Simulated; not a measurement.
# The series with 12 electrons, Mg to U⁸⁰⁺

What does a rising nuclear charge do to the levels of a fixed set of electrons? The series is run ion by ion, all in [Ne] 3s2.

The numbers are computed with a radial shooting solver on a logarithmic mesh, Libxc functionals (scalar-relativistic Kohn-Sham, BLYP, spin-unpolarised, spherical densities, point nucleus), except any that are marked as measured or tabulated.

## Step 1: The system

* electrons: 12
* ions: Mg, Ca⁸⁺, Ni¹⁶⁺, Kr²⁴⁺, Ru³²⁺, Te⁴⁰⁺, Nd⁴⁸⁺, Er⁵⁶⁺, Os⁶⁴⁺, Po⁷²⁺, U⁸⁰⁺
* configuration: [Ne] 3s2

The outer shells:

[Ne] 3s2
```
[Ne] core
3s [↑↓]
```

In the logs a row gives level, spin channel, occupation and eigenvalue; Etot, Ekin, Encl (electron-nucleus), Eh (Hartree) and Exc are energies, all in hartree; err is the last residual, it the number of iterations.

## Step 2: Mg

Input:

```text
Z 12
configuration [Ne] 3s2
relativity scalar-relativistic
functional b88,lyp
spin unpolarised
nucleus point
c 137.035999084
```

The program printed:

```text
1s      1   2.0000         -46.32923027
2s      1   2.0000          -2.92445055
2p      1   6.0000          -1.70997419
3s      1   2.0000          -0.16803529
Etot -200.41791720275694
Ekin 200.67049149910034
Encl -480.6127781274323
Eh 96.00403442257947
Exc -16.479664997004413
err 1.9217846210426296e-09
it 13
```

Highest occupied level: 3s at -4.572 eV.

From the orbitals of this run (lengths in bohr):

```tsv
level	occupation	energy (eV)	<r>	outermost maximum (interpolated)	90 % within	nodes
1s	2	-1260.7	0.1306	0.0851	0.234	0
2s	2	-79.578	0.6980	0.546	1.11	1
2p	6	-46.531	0.6900	0.477	1.18	0
3s	2	-4.572	3.136	2.50	4.88	2
```

Radial density 4πr²ρ:

```tsv
r (bohr)	4πr²ρ (e/bohr)
0.00477	0.2862
0.00689	0.5661
0.0100	1.110
0.0146	2.104
0.0213	3.792
0.0307	6.294
0.0448	9.533
0.0652	12.46
0.0950	13.26
0.137	11.03
0.200	7.930
0.291	8.018
0.424	10.63
0.613	10.26
0.892	5.772
1.30	1.874
1.89	0.7945
2.76	0.7051
3.98	0.3791
5.80	0.08202
8.45	0.005481
```

## Step 3: Ca⁸⁺

Changes since step 2:

```diff
@@ -1,2 +1,2 @@
-Z 12
+Z 20
 configuration [Ne] 3s2
```

The program printed:

```text
1s      1   2.0000        -151.58047666
2s      1   2.0000         -21.18829299
2p      1   6.0000         -18.32168780
3s      1   2.0000          -6.57048584
Etot -658.4159485153143
Ekin 663.2276538469021
Encl -1488.8671151662193
Eh 198.93986080044886
Exc -31.716347996446018
err 2.701313684560927e-09
it 13
```

The top filled level is 3s, -178.79 eV.

## Step 4: Ni¹⁶⁺

Changes since step 3:

```diff
@@ -1,2 +1,2 @@
-Z 20
+Z 28
 configuration [Ne] 3s2
```

The program printed:

```text
1s      1   2.0000        -322.89447924
2s      1   2.0000         -56.12729553
2p      1   6.0000         -51.27156487
3s      1   2.0000         -20.37607439
Etot -1393.8443561145048
Ekin 1415.383553664967
Encl -3063.2314615052574
Eh 301.0244137104926
Exc -47.02086198470686
err 1.677385975141815e-09
it 13
```

The top filled level is 3s, -554.46 eV.

## Step 5: Kr²⁴⁺

Changes since step 4:

```diff
@@ -1,2 +1,2 @@
-Z 28
+Z 36
 configuration [Ne] 3s2
```

The program printed:

```text
1s      1   2.0000        -562.06858441
2s      1   2.0000        -108.12004517
2p      1   6.0000        -100.60494088
3s      1   2.0000         -41.63099683
Etot -2413.6783134785783
Ekin 2477.349141810002
Encl -5232.973858781534
Eh 404.57093118961484
Exc -62.624527696661694
err 3.6320938566818012e-09
it 14
```

3s is the highest filled level (-1132.8 eV).

## Step 6: Ru³²⁺

Changes since step 5:

```diff
@@ -1,2 +1,2 @@
-Z 36
+Z 44
 configuration [Ne] 3s2
```

The program printed:

```text
1s      1   2.0000        -871.93272061
2s      1   2.0000        -177.97624752
2p      1   6.0000        -166.60534865
3s      1   2.0000         -70.59227769
Etot -3728.2524549671534
Ekin 3879.4217353624695
Encl -8039.461407448163
Eh 510.455786739724
Exc -78.66856962118408
err 6.77487763086427e-09
it 13
```

Highest occupied level: 3s at -1920.9 eV.

## Step 7: Te⁴⁰⁺

Changes since step 6:

```diff
@@ -1,2 +1,2 @@
-Z 44
+Z 52
 configuration [Ne] 3s2
```

The program printed:

```text
1s      1   2.0000       -1256.39845645
2s      1   2.0000        -266.85118228
2p      1   6.0000        -249.66865544
3s      1   2.0000        -107.63794030
Etot -5351.596081774124
Ekin 5664.581926386303
Encl -11540.358901390544
Eh 619.4822345361315
Exc -95.30134130601536
err 4.85947839173426e-09
it 13
```

3s is the highest filled level (-2929.0 eV).

## Step 8: Nd⁴⁸⁺

Changes since step 7:

```diff
@@ -1,2 +1,2 @@
-Z 52
+Z 60
 configuration [Ne] 3s2
```

The program printed:

```text
1s      1   2.0000       -1720.72235784
2s      1   2.0000        -376.32081791
2p      1   6.0000        -350.29552295
3s      1   2.0000        -153.28414440
Etot -7302.243592537285
Ekin 7893.052227167767
Encl -15815.12734144003
Eh 732.5288406289533
Exc -112.69731889397546
err 3.437668416202639e-09
it 13
```

Highest occupied level: 3s at -4171.1 eV.

## Step 9: Er⁵⁶⁺

Changes since step 8:

```diff
@@ -1,2 +1,2 @@
-Z 60
+Z 68
 configuration [Ne] 3s2
```

The program printed:

```text
1s      1   2.0000       -2271.92509402
2s      1   2.0000        -508.51359536
2p      1   6.0000        -469.09384440
3s      1   2.0000        -208.22289817
Etot -9604.498713819265
Ekin 10649.827330432383
Encl -20973.877809467656
Eh 850.6257837913618
Exc -131.0740185753527
err 2.7319379360361504e-09
it 13
```

3s is the highest filled level (-5666.0 eV).

## Step 10: Os⁶⁴⁺

Changes since step 9:

```diff
@@ -1,2 +1,2 @@
-Z 68
+Z 76
 configuration [Ne] 3s2
```

The program printed:

```text
1s      1   2.0000       -2919.45002275
2s      1   2.0000        -666.32111563
2p      1   6.0000        -606.78436266
3s      1   2.0000        -273.38306416
Etot -12290.408068849107
Ekin 14057.518879216073
Encl -27172.25041678401
Eh 975.0398832948283
Exc -150.71641457600026
err 2.8277401287312803e-09
it 13
```

3s is the highest filled level (-7439.1 eV).

## Step 11: Po⁷²⁺

Changes since step 10:

```diff
@@ -1,2 +1,2 @@
-Z 76
+Z 84
 configuration [Ne] 3s2
```

The program printed:

```text
1s      1   2.0000       -3676.23342246
2s      1   2.0000        -853.74343319
2p      1   6.0000        -764.20805327
3s      1   2.0000        -350.02935296
Etot -15402.951529112846
Ekin 18299.45752313071
Encl -34637.792283105526
Eh 1107.401154647744
Exc -172.01792378577494
err 3.272736934331657e-09
it 13
```

3s is the highest filled level (-9524.8 eV).

## Step 12: U⁸⁰⁺

Changes since step 11:

```diff
@@ -1,2 +1,2 @@
-Z 84
+Z 92
 configuration [Ne] 3s2
```

The program printed:

```text
1s      1   2.0000       -4560.53856302
2s      1   2.0000       -1076.48500883
2p      1   6.0000        -942.33420022
3s      1   2.0000        -439.93059303
Etot -19001.4835089644
Ekin 23664.336768424728
Encl -43720.180763351265
Eh 1249.9164093538816
Exc -195.55592339174515
err 3.7213295475390482e-09
it 13
```

3s is the highest filled level (-11971.1 eV).

## Step 13: What came out

```tsv
ion	E (hartree)	ε(1s) (eV)	ε(2s) (eV)	ε(2p) (eV)	ε(3s) (eV)	<r>(3s) (bohr)
Mg	-200.41792	-1260.7	-79.578	-46.531	-4.572	3.136
Ca⁸⁺	-658.41595	-4124.7	-576.56	-498.56	-178.79	0.9989
Ni¹⁶⁺	-1393.84436	-8786.4	-1527.3	-1395.2	-554.46	0.6170
Kr²⁴⁺	-2413.67831	-15294.7	-2942.1	-2737.6	-1132.8	0.4461
Ru³²⁺	-3728.25245	-23726	-4843.0	-4533.6	-1920.9	0.3479
Te⁴⁰⁺	-5351.59608	-34188	-7261.4	-6793.8	-2929.0	0.2838
Nd⁴⁸⁺	-7302.2436	-46823	-10240.2	-9532.0	-4171.1	0.2383
Er⁵⁶⁺	-9604.4987	-61822	-13837.4	-12764.7	-5666.0	0.2041
Os⁶⁴⁺	-12290.4081	-79442	-18131.5	-16511.4	-7439.1	0.1772
Po⁷²⁺	-15402.9515	-100035	-23232	-20795	-9524.8	0.1554
U⁸⁰⁺	-19001.4835	-124099	-29293	-25642	-11971.1	0.1371
```

**Reading.** From Mg to U⁸⁰⁺ the 3s level deepens by a factor 2618 and shrinks by a factor 22.9. The order of these tabulated levels, which need not hold every outer shell, does not change along the series. The configuration is held, so it need not be the ground state of every ion.

Cost: 11 timed runs behind this needed 0.06 to 0.08 s of wall time each (median 0.07 s), on one thread (processor not recorded).
